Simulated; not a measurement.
# Si2Mo: properties at the relaxed cell, part 2 of 2

Aim: for Si2Mo, compute bands, density of states and charges and compare with the cell as listed.

DFT PBE, scalar-relativistic, plane waves, PAW. Earlier steps stand in the parts before.

### 3 The cell as listed, for comparison

input.yaml reads:

```yaml
crystal:
  lattice:
    - [-1.6, 1.6, 3.9305]
    - [1.6, -1.6, 3.9305]
    - [1.6, 1.6, -3.9305]
  atoms:
    - { symbol: Si, position: [0.333, 0.333, 0.0] }
    - { symbol: Si, position: [0.667, 0.667, 0.0] }
    - { symbol: Mo, position: [0.0, 0.0, 0.0] }
basis:
  ecutwfc: 420
kpoints:
  mp_grid: { grid: [18, 18, 18] }
hamiltonian:
  xc: pbe
scf:
  occupations: { method: gaussian, width: 0.1 }
output:
  forces: true
  stress: true
  eigenvalues: true
  populations: true
```

Launch:

```console
> dft run input.yaml --threads 1 --pin off --max-ram 2560MiB --backend cpu --events-out ev --progress --plain --runs-dir out
```

The log of the run, cut to the lines that bear on the results:

```text
Warning: RAYON_NUM_THREADS=1 ignored (pool sized by the plan → 1); use --threads N
[...]
Pseudopotentials: kind: paw
Pseudopotential: Si, paw, valence charge 4, recommended cutoff 420 eV (normal), Si.paw
Pseudopotential: Mo, paw, valence charge 14, recommended cutoff 420 eV (normal), Mo.paw
Functional definition: PBE
[...]
Crystal: 3 atoms, lattice volume = 40.248 Å³
Basis set: ecut = 420 eV, 769 PW (Γ), FFT grids on a1+a3, a2+a3, a3, exchange–correlation on 48×48×64 points (8 copies of the dense FFT grid, shifted against one another)
Bands: 15, of which v1, the nominal top of the filled ones, is band 11 counted from 1 (10 counted from 0)
Symmetry: 16 space group operations
Space group: I4/mmm (ITA 139), of the structure as read, at distance tolerance 3.4e-5 Å
k-points: 480 of 5832
[...]
SCF converged after 6 iterations
Free energy (F): -6229.117629 eV
[...]
E sigma→0 (E₀):  -6229.117083 eV
Entropy (-TS):   -0.001093 eV (-0.364 meV/atom)
Fermi energy:    15.984123 eV
[...]
--- Forces (eV/Å), atoms counted from 1 ---
  atom   1  Si     0.00000000    -0.00000000     0.28423798
  atom   2  Si    -0.00000000     0.00000000    -0.28423798
  atom   3  Mo     0.00000000     0.00000000     0.00000000
[...]
--- Stress (GPa, compression-positive) ---
        2.644248      -0.000000       0.000000
       -0.000000       2.644248       0.000000
        0.000000       0.000000       1.411405
  P = ⅓ Tr σ = 2.2333 GPa (22.333 kbar)
--- Band table (eV; the first three rows and the last of 480) ---
  k-point 0: bands = ["-44.7513", "-18.9140", "-18.8126", "-18.8126", "2.5254", "9.6463", "12.5179", "12.9672", "13.3267", "13.3267", "16.3954", "19.0615", "19.0962", "19.6215", "19.6215"]
[...]
--- Löwdin populations: 3 sites ---
  site symbol       q [e]
     0     Si      3.8601
     1     Si      3.8601
     2     Mo     14.0704
  spilling = 0.009516 (of n_electrons = 22.000000)
```

Wall time 16 s (1 thread of Arm Neoverse V2, shared host); peak memory 0.49 GiB.

By site:

```csv
atom,Löwdin electrons
Si1,3.86
Si2,3.86
Mo3,14.07
```

The Löwdin counts miss 0.21 of the 22 electrons, which the atomic orbitals do not span, so they are no charges.

### 4 Variant: ecutwfc 700 eV, occupations.method fermi_dirac, occupations.width 0.05

input.yaml: that of step 3 with these lines changed.

```diff
@@ -10,3 +10,3 @@
 basis:
-  ecutwfc: 420
+  ecutwfc: "700 eV"
 kpoints:
@@ -16,7 +16,6 @@
 scf:
-  occupations: { method: gaussian, width: 0.1 }
+  occupations: { method: fermi_dirac, width: 0.05 }
 output:
   forces: true
+  eigenvalues: true
   stress: true
-  eigenvalues: true
-  populations: true
```

Launch:

```console
> dft run input.yaml --threads 1 --pin off --max-ram 2560MiB --backend cpu --events-out ev --progress --plain --runs-dir out
```

The log of the run, cut to the lines that bear on the results:

```text
Warning: RAYON_NUM_THREADS=1 ignored (pool sized by the plan → 1); use --threads N
[...]
[... 4 set-up lines as earlier in the session ...]
[...]
Crystal: 3 atoms, lattice volume = 40.248 Å³
Basis set: ecut = 700 eV, 1677 PW (Γ), FFT grids on a1+a3, a2+a3, a3, exchange–correlation on 60×60×80 points (8 copies of the dense FFT grid, shifted against one another)
Bands: 15, of which v1, the nominal top of the filled ones, is band 11 counted from 1 (10 counted from 0)
[... 2 set-up lines as earlier in the session ...]
k-points: 480 of 5832
[...]
SCF iter   1: F=—  HF=-6229.121368 eV  |F-HF|=—  |Δ(HF+E_count)|=         —  Δρ=4.79e-3  dr2=8.58e-3  ethr=1.77e-3  ⟨swp⟩=5.6  Hψ=41651  notcnv=0
[...]
SCF iter   6: F=-6229.119710 eV  HF=-6229.119710 eV  |F-HF|=1.55e-9  |Δ(HF+E_count)|=   1.19e-8  Δρ=4.43e-6  dr2=5.93e-9  ethr=4.55e-10  ⟨swp⟩=5.0  Hψ=31819  notcnv=0
[...]
SCF converged after 6 iterations
Free energy (F): -6229.119710 eV
[...]
E sigma→0 (E₀):  -6229.118721 eV
Entropy (-TS):   -0.001979 eV (-0.660 meV/atom)
Fermi energy:    15.981708 eV
[...]
--- Forces (eV/Å), atoms counted from 1 ---
  atom   1  Si     0.00000000    -0.00000000     0.28408525
  atom   2  Si    -0.00000000    -0.00000000    -0.28408525
  atom   3  Mo     0.00000000    -0.00000000     0.00000000
[...]
--- Stress (GPa, compression-positive) ---
        2.635337      -0.000000       0.000000
       -0.000000       2.635337       0.000000
        0.000000       0.000000       1.408717
  P = ⅓ Tr σ = 2.2265 GPa (22.265 kbar)
--- Band table (eV; the first three rows and the last of 480) ---
  k-point 0: bands = ["-44.7530", "-18.9145", "-18.8132", "-18.8132", "2.5252", "9.6462", "12.5177", "12.9672", "13.3266", "13.3266", "16.3954", "19.0612", "19.0958", "19.6211", "19.6211"]
[...]
```

Run time: 30 s. Hardware: 1 thread of Arm Neoverse V2, shared host; peak memory 0.73 GiB.

```csv
run,ending,energy change,pressure (GPa),gap (eV),force (eV/Å),cycles,time
step 3,converged,0,2.2,0.00,0.28,6,16 s
variant,converged,-0.5 meV/atom (σ→0),2.2,0.00,0.28,6,30 s
```

Changing the cutoff and smearing moves the energy by -0.5 meV/atom (σ→0 values). More than one kind of setting changed, and this run alone doesn't tell their shares apart. Cost: 30 s against 16 s.

### 5 Atoms relaxed in the listed cell

input.yaml: that of step 3 with these lines changed.

```diff
@@ -21,2 +21,5 @@
   eigenvalues: true
-  populations: true
+relax:
+  adjacent_minimum: "off"
+  f_tol: 0.01
+  max_steps: 40
```

Launch:

```console
> dft run input.yaml --threads 1 --pin off --max-ram 2560MiB --backend cpu --events-out ev --progress --plain --runs-dir out
```

The log of the run, cut to the lines that bear on the results:

```text
Warning: output.stress: scf.convergence.dr2_threshold = 1e-7 eV (the SCF's general default) is looser than the 3e-10 eV advised for a printed stress (1e-10 eV for each atom of the cell: 3). What an SCF threshold leaves in a stress goes as its square root, and in the free energy as the [...]
Warning: RAYON_NUM_THREADS=1 ignored (pool sized by the plan → 1); use --threads N
[...]
[... 4 set-up lines as earlier in the session ...]
[...]
Crystal: 3 atoms, lattice volume = 40.248 Å³
Basis set: ecut = 420 eV, 769 PW (Γ), FFT grids on a1+a3, a2+a3, a3, exchange–correlation on 48×48×64 points (8 copies of the dense FFT grid, shifted against one another)
Bands: 15, of which v1, the nominal top of the filled ones, is band 11 counted from 1 (10 counted from 0)
[... 1 set-up line as earlier in the session ...]
[...]
Entropy (-TS):   -0.001160 eV (-0.387 meV/atom)
Fermi energy:    15.977178 eV
[...]
--- Forces (eV/Å), atoms counted from 1 ---
  atom   1  Si     0.00000000    -0.00000000    -0.00045847
  atom   2  Si    -0.00000000     0.00000000     0.00045847
  atom   3  Mo     0.00000000     0.00000000     0.00000000
[...]
--- Stress (GPa, compression-positive) ---
        2.855901       0.000000       0.000000
        0.000000       2.855901      -0.000000
        0.000000       0.000000       1.724206
  P = ⅓ Tr σ = 2.4787 GPa (24.787 kbar)
--- Band table (eV; the first three rows and the last of 480) ---
  k-point 0: bands = ["-44.7501", "-18.9021", "-18.8196", "-18.8196", "2.5493", "9.5856", "12.5169", "12.9210", "13.3650", "13.3650", "16.3522", "19.1320", "19.1678", "19.5117", "19.5117"]
[...]
--- Relaxed structure (4 steps of the walk, 4 accepted, 0 SCFs on fresh bases) ---
  F+E_penalty+E_count = -6229.12195590 eV   max|allowed force component| = 4.585e-4 eV/Å
  atoms:
    - { symbol: Si, position: [0.3349315846740108, 0.3349315846740108, 2.1629096055130086e-34] }
    - { symbol: Si, position: [0.6650684153259893, 0.6650684153259893, 2.482644068936671e-34] }
    - { symbol: Mo, position: [-2.2067465665650763e-19, -2.2067465665650816e-19, -4.645553674449679e-34] }
```

Wall time 44 s (1 thread of Arm Neoverse V2, shared host); peak memory 0.53 GiB.

Relaxation path:

| step | energy from step 1 (eV/cell) | largest force component (eV/Å) |
| --- | --- | --- |
| 1 | 0.0000 | 0.2842 |
| 2 | -0.0042 | 0.0550 |
| 3 | -0.0043 | 0.0005 |
| 4 | -0.0043 | 0.0005 |

Step 1 is the start.

### 6 Changing settings: mp_grid.grid [27, 27, 27], occupations.method fermi_dirac, accuracy high, ecutwfc left out

input.yaml reads:

```yaml
crystal:
  lattice:
    - [-1.6, 1.6, 3.9305]
    - [1.6, -1.6, 3.9305]
    - [1.6, 1.6, -3.9305]
  atoms:
    - { symbol: Si, position: [0.3349315847, 0.3349315847, 0.0] }
    - { symbol: Si, position: [0.6650684153, 0.6650684153, 0.0] }
    - { symbol: Mo, position: [0.0, 0.0, 0.0] }
kpoints:
  mp_grid: { grid: [27, 27, 27] }
hamiltonian:
  xc: pbe
scf:
  occupations: { method: fermi_dirac, width: 0.1 }
output:
  forces: true
  eigenvalues: true
  stress: true
accuracy: high
```

Launch:

```console
> dft run input.yaml --threads 1 --pin off --max-ram 2560MiB --backend cpu --events-out ev --progress --plain --runs-dir out
```

The log of the run, cut to the lines that bear on the results:

```text
Warning: RAYON_NUM_THREADS=1 ignored (pool sized by the plan → 1); use --threads N
[...]
[... 4 set-up lines as earlier in the session ...]
[...]
Crystal: 3 atoms, lattice volume = 40.248 Å³
Basis set: ecut = 420 eV, 769 PW (Γ), FFT grids on a1+a3, a2+a3, a3, exchange–correlation on 50×50×72 points (8 copies of the dense FFT grid, shifted against one another)
Bands: 15, of which v1, the nominal top of the filled ones, is band 11 counted from 1 (10 counted from 0)
[... 2 set-up lines as earlier in the session ...]
k-points: 1470 of 19683
[...]
SCF iter   1: F=—  HF=-6229.127003 eV  |F-HF|=—  |Δ(HF+E_count)|=         —  Δρ=4.53e-3  dr2=7.67e-3  ethr=1.77e-3  ⟨swp⟩=5.1  Hψ=125155  notcnv=0
[...]
SCF iter   8: F=-6229.125641 eV  HF=-6229.125641 eV  |F-HF|=9.09e-13  |Δ(HF+E_count)|=  2.73e-12  Δρ=8.98e-8  dr2=2.70e-12  ethr=1.00e-12  ⟨swp⟩=5.0  Hψ=87250  notcnv=0
[...]
SCF converged after 8 iterations
Free energy (F): -6229.125641 eV
[...]
E sigma→0 (E₀):  -6229.120635 eV
Entropy (-TS):   -0.010012 eV (-3.337 meV/atom)
Fermi energy:    15.968363 eV
[...]
--- Forces (eV/Å), atoms counted from 1 ---
  atom   1  Si     0.00000000     0.00000000    -0.00461915
  atom   2  Si    -0.00000000     0.00000000     0.00461915
  atom   3  Mo     0.00000000    -0.00000000    -0.00000000
[...]
--- Stress (GPa, compression-positive) ---
        2.853788       0.000000       0.000000
        0.000000       2.853788       0.000000
        0.000000       0.000000       1.814482
  P = ⅓ Tr σ = 2.5074 GPa (25.074 kbar)
--- Band table (eV; the first three rows and the last of 1470) ---
  k-point 0: bands = ["-44.7501", "-18.9026", "-18.8194", "-18.8194", "2.5493", "9.5856", "12.5168", "12.9213", "13.3649", "13.3649", "16.3523", "19.1321", "19.1678", "19.5117", "19.5117"]
[...]
```

It took 49 s on 1 thread of Arm Neoverse V2, shared host; peak memory 0.96 GiB.

```csv
run,ending,energy change,pressure (GPa),gap (eV),force (eV/Å),cycles,time
step 5,converged,0,2.5,0.00,0.00,-,44 s
variant,converged,+0.2 meV/atom (σ→0),2.5,0.00,0.00,8,49 s
```

Changing the k-point mesh, smearing and accuracy level leaves the energy as it was (+0.2 meV/atom).

### 7 What came out

What follows sums up all 2 parts.

| quantity | value |
| --- | --- |
| gap | none (metal) |
| states at the Fermi level | 0.24 per eV per cell |
| Bader charges | Si -0.07, Mo +0.14 e |
| listed cell | 2.8 meV/atom above the relaxed cell, 2.2 GPa, gap none (metal) |
| listed cell, atoms relaxed | 1.4 meV/atom above the relaxed cell, 2.5 GPa, gap none (metal) |
| step 4, run with ecutwfc 700 eV, occupations.method fermi_dirac, occupations.width 0.05 (against step 3) | -0.5 meV/atom |
| step 6, run with mp_grid.grid [27, 27, 27], occupations.method fermi_dirac, accuracy high, ecutwfc left out (against step 5) | +0.2 meV/atom |

Bands cross the Fermi level: a metal at this level of theory. Of the projected weight within 0.25 eV of the Fermi level, the largest part is Mo 4d (68 %) and Si 3p (30 %). Charge transfer between the atoms is small (Bader charges up to 0.1 e). 
